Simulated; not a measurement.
# KI (Pm-3m): levels without and with spin-orbit coupling in Python

The task is the levels without and with spin-orbit coupling, for KI (Pm-3m).

Computed with an electronic-structure code through its Python package. The levels of theory stand in the script.

### Step 1. The structure

Symmetry: Pm-3m, No. 221, cubic system. Conventional cell: a = 4.291 Å, b = 4.291 Å, c = 4.291 Å, α = 90.00°, β = 90.00°, γ = 90.00°. K (site symmetry m-3m) is surrounded by 8 I at 3.72 Å. I (site symmetry m-3m) is surrounded by 8 K at 3.72 Å.

The script holds or builds the structure itself.

### Step 2. The code

Input file soc_ki.py:

```python
"""What spin-orbit coupling does to the bands of KI."""

import warnings

import dft as az

XC = "pbesol"
K_SPACING = 0.44
FILLING = "Fixed"


def main() -> None:
    warnings.simplefilter("ignore", az.DeckWarning)

    system = (
        az.Lattice.of([4.2912, 0.0, 0.0], [0.0, 4.2912, 0.0], [0.0, 0.0, 4.2912])
        .atom("K", [0.0, 0.0, 0.0])
        .atom("I", [0.5, 0.5, 0.5])
    )

    model = system.calculation()
    model = model.functional(XC)
    model = model.kpoints(spacing=K_SPACING)
    model = model.occupations(FILLING)
    model = model.band_table()
    for label, variant in (("scalar-relativistic", model), ("spin-orbit", model.spin(soc=True))):
        data = variant.run().report
        zero = data["band_edges_ev"][0] if data.get("band_edges_ev") else data["fermi_energy_ev"]
        near = [round(e - zero, 3) for e in data["eigenvalues_ev"][0] if abs(e - zero) < 3]
        print(label)
        print("  band edges (eV):", [round(e, 3) for e in data.get("band_edges_ev") or []] or "none reported")
        print("  levels at k =", data["kpoints_frac"][0], "within 3 eV of the zero:", near)


if __name__ == "__main__":
    main()
```

### Step 3. What the engine is handed

The package turns the script's settings into the engine's input (first run):

```yaml
crystal:
  lattice:
    - [4.2912, 0.0, 0.0]
    - [0.0, 4.2912, 0.0]
    - [0.0, 0.0, 4.2912]
  atoms:
    - { symbol: K, position: [0.0, 0.0, 0.0] }
    - { symbol: I, position: [0.5, 0.5, 0.5] }
kpoints:
  mp_grid:
    kspacing: 0.44
hamiltonian:
  xc: pbesol
scf:
  occupations:
    method: fixed
output:
  eigenvalues: true
```

### Step 4. Launch

Run with:

```bash
> python soc_ki.py
```

What it wrote:

```text
scalar-relativistic
  band edges (eV): [3.781, 6.963]
  levels at k = [0.0, 0.0, 0.0] within 3 eV of the zero: [-0.366, -0.366, -0.366]
spin-orbit
  band edges (eV): [3.842, 6.963]
  levels at k = [0.0, 0.0, 0.0] within 3 eV of the zero: [-1.142, -1.142, -0.106, -0.106, -0.106, -0.106]
```

Wall time 6 s (1 thread of Arm Neoverse V2, shared host); peak memory 0.5 GiB.

### Step 5. What changed from run to run

The engine's inputs for the other runs:

Run 2, against run 1:

```diff
@@ -13,0 +14,3 @@
+magnetization:
+  noncollinear: true
+  spin_orbit: true
```

Lines on the test bed's own set-up are left out of the output.

### Step 6. The runs side by side

From the records of these 2 runs:

| run | spin-orbit | energy (eV/atom) | gap on the mesh (eV) | iterations in all | CPU time (s) |
| --- | --- | --- | --- | --- | --- |
| 1 | not set | -4475.5755 | 3.18 | 6 | 0.76 |
| 2 | yes | -4477.0701 | 3.12 | 8 | 4.5 |

Totals under unlike functionals or potentials can't be compared directly.

### Step 7. Summary of results

| quantity | value |
| --- | --- |
| runs compared | 2 |
| gap on the mesh | 3.12 (with spin-orbit coupling) to 3.18 eV (without spin-orbit coupling) |

In words: The gap on the mesh runs from 3.12 eV (with spin-orbit coupling) to 3.18 eV (without spin-orbit coupling). In CPU time, run 2 (with spin-orbit coupling) cost about 6 times as much as run 1 (without spin-orbit coupling). What to keep in mind:
- This cell is a computed structure, which may not be the phase found in nature.
- Levels are Kohn-Sham eigenvalues on this mesh.
- With spin-orbit coupling each level holds one electron and, with inversion or at time-reversal points, comes in pairs; a window in energy can cut a split set.
